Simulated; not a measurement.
# The tungsten atom (quintet): wave-function methods side by side, def2-TZVP, part 2 of 2

Gaussian basis; def2-TZVP, core rule «outside noble gas», up to 4 orbitals frozen.

## Step 7: CCSDT(Q) on UHF

Contents of in.yaml:

```yaml
crystal:
  periodic: [false, false, false]
  atoms:
    - {symbol: W, position_ang: [0.000000, 0.000000, 0.000000]}
basis:
  gaussian: {orbitals: def2-TZVP}
magnetization: {spin_polarized: true, initial_magnetization: 4}
correlation: {method: ccsdt_q, electrons: outside_noble_gas}
```

Started as:

```bash
$ dft run in.yaml --threads 1 --pin off --events-out ev --progress --plain --max-ram 2393MiB
```

Standard output, cut to the lines that bear on the results:

```text
Functional definition: HF
  name "HF"
  cite "Fock, Z. Phys. 61, 126 (1930) doi:10.1007/BF01340294"
  parent pbe
[...]
352 factors; integrals over basis functions are off by at most 2.2e-8 eV
[...]
mean field -1804.67241240 eV, -66.3204879047 hartree, gradient 2.1e-6 eV, S^2 6.264372; 22 other end points of the search recorded, 0 dependent functions left out
determinant -1804.67241240 eV, -66.3204879047 hartree, with singles and doubles -1807.14753057 eV, -66.4114468199 hartree
determinant -1804.59275839 eV, -66.3175606741 hartree, with singles and doubles -1807.12625296 eV, -66.4106648821 hartree
determinant -1803.55152947 eV, -66.2792962170 hartree, with singles and doubles -1805.61100579 eV, -66.3549805755 hartree
determinant -1803.30872556 eV, -66.2703733377 hartree, with singles and doubles -1806.42255848 eV, -66.3848045869 hartree
[...]
determinant -1802.22406307 eV, -66.2305127264 hartree, with singles and doubles -1804.81461600 eV, -66.3257137908 hartree
determinant -1802.14100135 eV, -66.2274602645 hartree, with singles and doubles -1804.67608116 eV, -66.3206227293 hartree
determinant -1804.67241240 eV, -66.3204879047 hartree, with singles and doubles -1807.14603436 eV, -66.4113918350 hartree
determinant -1804.59275839 eV, -66.3175606741 hartree, with singles and doubles -1807.11379537 eV, -66.4102070740 hartree
4 core orbitals not correlated: weight in the atoms' cores, before any rotation towards them, 0.999 or more for the frozen orbitals, at most 0.000 for the correlated occupied ones
reference -1804.67241240 eV, -66.3204879047 hartree; 5, 1 occupied and 31, 35 virtual orbitals, 352 factors
second order -2.05509658 eV of doubles, -0.00000000 eV of singles
cycle   1  -2.31195342 eV  change   -2.6e-1 eV  update   6.6e-2
[...]
cycle  29  -2.57667562 eV  change   -6.7e-9 eV  update   5.5e-7
perturbative correction -0.01022637 eV, -0.0003758120 hartree
Total energy: -1807.25931438 eV, -66.4155547990 hartree
```

It took 6 s on 1 thread of Intel Xeon 6975P-C, shared host.

From the report: ⟨S²⟩ of the determinant 6.264 (pure quintet: 6.00); correlation -2.5869 eV; T1 0.099; largest double amplitude 0.21.

## Step 8: CASSCF and MRCISD+Q, 6 electrons in 6 orbitals

Contents of in.yaml:

```yaml
crystal:
  periodic: [false, false, false]
  atoms:
    - {symbol: W, position_ang: [0.000000, 0.000000, 0.000000]}
basis:
  gaussian: {orbitals: def2-TZVP}
magnetization: {spin_polarized: false, initial_magnetization: 4}
correlation: {method: fic_mrcisd_q, electrons: outside_noble_gas, active_space: {window: {electrons: 6, orbitals: 6}, shells: [{species: W, l: s, shell: 6}, {species: W, l: d, shell: 5}]}}
```

Same command.

Standard output, cut to the lines that bear on the results:

```text
Functional definition: HF
  name "HF"
  cite "Fock, Z. Phys. 61, 126 (1930) doi:10.1007/BF01340294"
  parent pbe
[...]
352 factors; integrals over basis functions are off by at most 2.2e-8 eV
[...]
mean field -1804.38878319 eV, -66.3100647234 hartree, gradient 2.6e-6 eV, S^2 6.000000; 10 other end points of the search recorded, 0 dependent functions left out
reference -1804.38878319 eV, -66.3100647234 hartree; 9, 5 occupied and 31, 35 virtual orbitals, 352 factors
state -1804.61202999 eV, -66.3182688921 hartree
contracted CI cycle   1: correlation 0.00000000 eV, 0.0000000000 hartree, residual 1.09e1 eV
contracted CI cycle   2: correlation -2.27984889 eV, -0.0837829015 hartree, residual 1.57e0 eV
contracted CI cycle   3: correlation -2.37507863 eV, -0.0872825297 hartree, residual 6.64e-1 eV
contracted CI cycle   4: correlation -2.39052160 eV, -0.0878500485 hartree, residual 2.00e-1 eV
contracted CI cycle   5: correlation -2.39175615 eV, -0.0878954174 hartree, residual 6.24e-2 eV
contracted CI cycle   6: correlation -2.39188636 eV, -0.0879002025 hartree, residual 2.05e-2 eV
contracted CI cycle   7: correlation -2.39189983 eV, -0.0879006975 hartree, residual 7.36e-3 eV
contracted CI cycle   8: correlation -2.39190152 eV, -0.0879007597 hartree, residual 2.01e-3 eV
contracted CI cycle   9: correlation -2.39190162 eV, -0.0879007633 hartree, residual 5.99e-4 eV
state -1804.61202999 eV, -66.3182688921 hartree; corrected -1807.19038164 eV, -66.4130215676 hartree
Total energy: -1807.19038164 eV, -66.4130215676 hartree
Checks for a lower state left out: starts, orbital_swaps
```

Run time: 1.3 s. Hardware: 1 thread of Intel Xeon 6975P-C, shared host.

From the report: 8 determinants; active occupations 1.91, 1.00, 1.00, 1.00, 0.98, 0.11.

## Step 9: CASSCF and MRCISD+Q(relaxed), 6 electrons in 6 orbitals

Contents of in.yaml:

```yaml
crystal:
  periodic: [false, false, false]
  atoms:
    - {symbol: W, position_ang: [0.000000, 0.000000, 0.000000]}
basis:
  gaussian: {orbitals: def2-TZVP}
magnetization: {spin_polarized: false, initial_magnetization: 4}
correlation: {method: fic_mrcisd_q_relaxed, electrons: outside_noble_gas, active_space: {window: {electrons: 6, orbitals: 6}, shells: [{species: W, l: s, shell: 6}, {species: W, l: d, shell: 5}]}}
```

Launched as before.

Standard output, cut to the lines that bear on the results:

```text
Functional definition: HF
  name "HF"
  cite "Fock, Z. Phys. 61, 126 (1930) doi:10.1007/BF01340294"
  parent pbe
[...]
352 factors; integrals over basis functions are off by at most 2.2e-8 eV
[...]
mean field -1804.38878319 eV, -66.3100647234 hartree, gradient 2.6e-6 eV, S^2 6.000000; 10 other end points of the search recorded, 0 dependent functions left out
reference -1804.38878319 eV, -66.3100647234 hartree; 9, 5 occupied and 31, 35 virtual orbitals, 352 factors
state -1804.61202999 eV, -66.3182688921 hartree
contracted CI cycle   1: correlation 0.00000000 eV, 0.0000000000 hartree, residual 1.09e1 eV
contracted CI cycle   2: correlation -2.27984889 eV, -0.0837829015 hartree, residual 1.57e0 eV
contracted CI cycle   3: correlation -2.37460883 eV, -0.0872652650 hartree, residual 7.36e-1 eV
contracted CI cycle   4: correlation -2.39122540 eV, -0.0878759125 hartree, residual 3.15e-1 eV
contracted CI cycle   5: correlation -2.39423485 eV, -0.0879865078 hartree, residual 1.13e-1 eV
contracted CI cycle   6: correlation -2.39463321 eV, -0.0880011474 hartree, residual 4.17e-2 eV
contracted CI cycle   7: correlation -2.39468687 eV, -0.0880031193 hartree, residual 1.57e-2 eV
contracted CI cycle   8: correlation -2.39469549 eV, -0.0880034360 hartree, residual 7.50e-3 eV
contracted CI cycle   9: correlation -2.39469716 eV, -0.0880034976 hartree, residual 2.46e-3 eV
contracted CI cycle  10: correlation -2.39469734 eV, -0.0880035041 hartree, residual 8.51e-4 eV
state -1804.61202999 eV, -66.3182688921 hartree; corrected -1807.19434723 eV, -66.4131673005 hartree
Total energy: -1807.19434723 eV, -66.4131673005 hartree
Checks for a lower state left out: starts, orbital_swaps
```

It took 1.1 s on 1 thread of Intel Xeon 6975P-C, shared host.

From the report: 8 determinants; active occupations 1.91, 1.00, 1.00, 1.00, 0.98, 0.11.

## Step 10: CASSCF and NEVPT4(SD), 6 electrons in 6 orbitals

Contents of in.yaml:

```yaml
crystal:
  periodic: [false, false, false]
  atoms:
    - {symbol: W, position_ang: [0.000000, 0.000000, 0.000000]}
basis:
  gaussian: {orbitals: def2-TZVP}
magnetization: {spin_polarized: false, initial_magnetization: 4}
correlation: {method: fic_nevpt4_sd, electrons: outside_noble_gas, active_space: {window: {electrons: 6, orbitals: 6}, shells: [{species: W, l: s, shell: 6}, {species: W, l: d, shell: 5}]}}
```

The command is unchanged.

Standard output, cut to the lines that bear on the results:

```text
Functional definition: HF
  name "HF"
  cite "Fock, Z. Phys. 61, 126 (1930) doi:10.1007/BF01340294"
  parent pbe
[...]
352 factors; integrals over basis functions are off by at most 2.2e-8 eV
[...]
mean field -1804.38878319 eV, -66.3100647234 hartree, gradient 2.6e-6 eV, S^2 6.000000; 10 other end points of the search recorded, 0 dependent functions left out
reference -1804.38878319 eV, -66.3100647234 hartree; 9, 5 occupied and 31, 35 virtual orbitals, 352 factors
state -1804.61202999 eV, -66.3182688921 hartree
state -1804.61202999 eV, -66.3182688921 hartree; corrected -1807.02608090 eV, -66.4069836269 hartree
Total energy: -1807.02608090 eV, -66.4069836269 hartree
Checks for a lower state left out: starts, orbital_swaps
```

It took 1 s on 1 thread of Intel Xeon 6975P-C, shared host.

From the report: 8 determinants; active occupations 1.91, 1.00, 1.00, 1.00, 0.98, 0.11.

## Step 11: CASSCF and NEVPT2, 6 electrons in 6 orbitals

Contents of in.yaml:

```yaml
crystal:
  periodic: [false, false, false]
  atoms:
    - {symbol: W, position_ang: [0.000000, 0.000000, 0.000000]}
basis:
  gaussian: {orbitals: def2-TZVP}
magnetization: {spin_polarized: false, initial_magnetization: 4}
correlation: {method: sc_nevpt2, electrons: outside_noble_gas, active_space: {window: {electrons: 6, orbitals: 6}, shells: [{species: W, l: s, shell: 6}, {species: W, l: d, shell: 5}]}}
```

Same command.

Standard output, cut to the lines that bear on the results:

```text
Functional definition: HF
  name "HF"
  cite "Fock, Z. Phys. 61, 126 (1930) doi:10.1007/BF01340294"
  parent pbe
[...]
352 factors; integrals over basis functions are off by at most 2.2e-8 eV
[...]
mean field -1804.38878319 eV, -66.3100647234 hartree, gradient 2.6e-6 eV, S^2 6.000000; 10 other end points of the search recorded, 0 dependent functions left out
reference -1804.38878319 eV, -66.3100647234 hartree; 9, 5 occupied and 31, 35 virtual orbitals, 352 factors
state -1804.61202999 eV, -66.3182688921 hartree
state -1804.61202999 eV, -66.3182688921 hartree; corrected -1806.36641839 eV, -66.3827414767 hartree
Total energy: -1806.36641839 eV, -66.3827414767 hartree
Checks for a lower state left out: starts, orbital_swaps
```

Run time: 0.72 s. Hardware: 1 thread of Intel Xeon 6975P-C, shared host.

From the report: 8 determinants; active occupations 1.91, 1.00, 1.00, 1.00, 0.98, 0.11.

## Step 12: Natural occupations

Natural occupations of the CASSCF valence state about the gap (report; correlated orbitals 1 to 6): 1.910, 1.000, 1.000, 1.000, 0.985, 0.105. The count of effectively unpaired electrons, Σ n²(2 − n)², is 4.07; a single determinant of this spin has 4.

## Step 13: All levels against the top one

No level here is safe as a reference; RCCSDT(Q) serves as a yardstick only. Rows without a time come out of other runs: HF, MP2 and CCSD of CCSD(T), CCSDT of CCSDT(Q), CASSCF and MRCISD of the multireference runs.

```tsv
method	energy from the lowest RHF (kcal/mol)	from RCCSDT(Q) (kcal/mol)	time
RHF	0.00	+64.35	
UHF	-6.54	+57.81	
RMP2	-51.16	+13.19	
UMP2	-53.93	+10.42	
CISD	-58.92	+5.43	1.6 s
RCCSD	-60.95	+3.40	
UCCSD	-63.58	+0.77	
RCCSD(T)	-63.44	+0.91	2.3 s
UCCSD(T)	-65.97	-1.62	3.8 s
RCCSDT	-64.17	+0.18	
UCCSDT	-65.96	-1.61	
RCCSDT(Q)	-64.35	0	5.5 s
UCCSDT(Q)	-66.20	-1.85	6 s
CASSCF valence	-5.15	+59.20	
NEVPT2 valence	-45.61	+18.74	0.72 s
NEVPT4(SD) valence	-60.82	+3.53	1 s
MRCISD valence	-60.31	+4.04	
MRCISD+Q valence	-64.61	-0.26	1.3 s
MRCISD+Q(relaxed) valence	-64.70	-0.35	1.1 s
```

Among the levels timed on like hardware and quicker than the yardstick, those that no quicker one beats, quickest first: NEVPT2 valence (0.72 s, +18.74 kcal/mol); NEVPT4(SD) valence (1 s, +3.53 kcal/mol); MRCISD+Q(relaxed) valence (1.1 s, -0.35 kcal/mol); MRCISD+Q valence (1.3 s, -0.26 kcal/mol).

## Step 14: What came out

The summary covers parts 1 to 2.

| quantity | value |
| --- | --- |
| RCCSDT(Q) below the RHF energy | -2.7904 eV |
| RMP2 from RCCSDT(Q) | +13.19 kcal/mol |
| UMP2 from RCCSDT(Q) | +10.42 kcal/mol |
| RCCSD from RCCSDT(Q) | +3.40 kcal/mol |
| RCCSD(T) from RCCSDT(Q) | +0.91 kcal/mol |
| UCCSD(T) from RCCSDT(Q) | -1.62 kcal/mol |
| UCCSDT(Q) from RCCSDT(Q) | -1.85 kcal/mol |
| NEVPT2 valence from RCCSDT(Q) | +18.74 kcal/mol |
| NEVPT4(SD) valence from RCCSDT(Q) | +3.53 kcal/mol |
| MRCISD+Q valence from RCCSDT(Q) | -0.26 kcal/mol |
| T1 diagnostic | 0.074 |
| effectively unpaired electrons | 4.07 |

What this shows: RCCSD(T) misses by +0.91 kcal/mol, 1.4 % of the correlation energy. CCSD(T) misses by +0.91 kcal/mol on the restricted determinant and by -1.62 kcal/mol on the unrestricted one; the two need not hold the same state or core. The occupations are near whole numbers, but T1 = 0.074 shows that the orbitals relax strongly. Coupled cluster took another determinant than the lowest Hartree-Fock one. Warnings: spin contamination; coupled cluster took another determinant than the lowest; large T1 diagnostic.
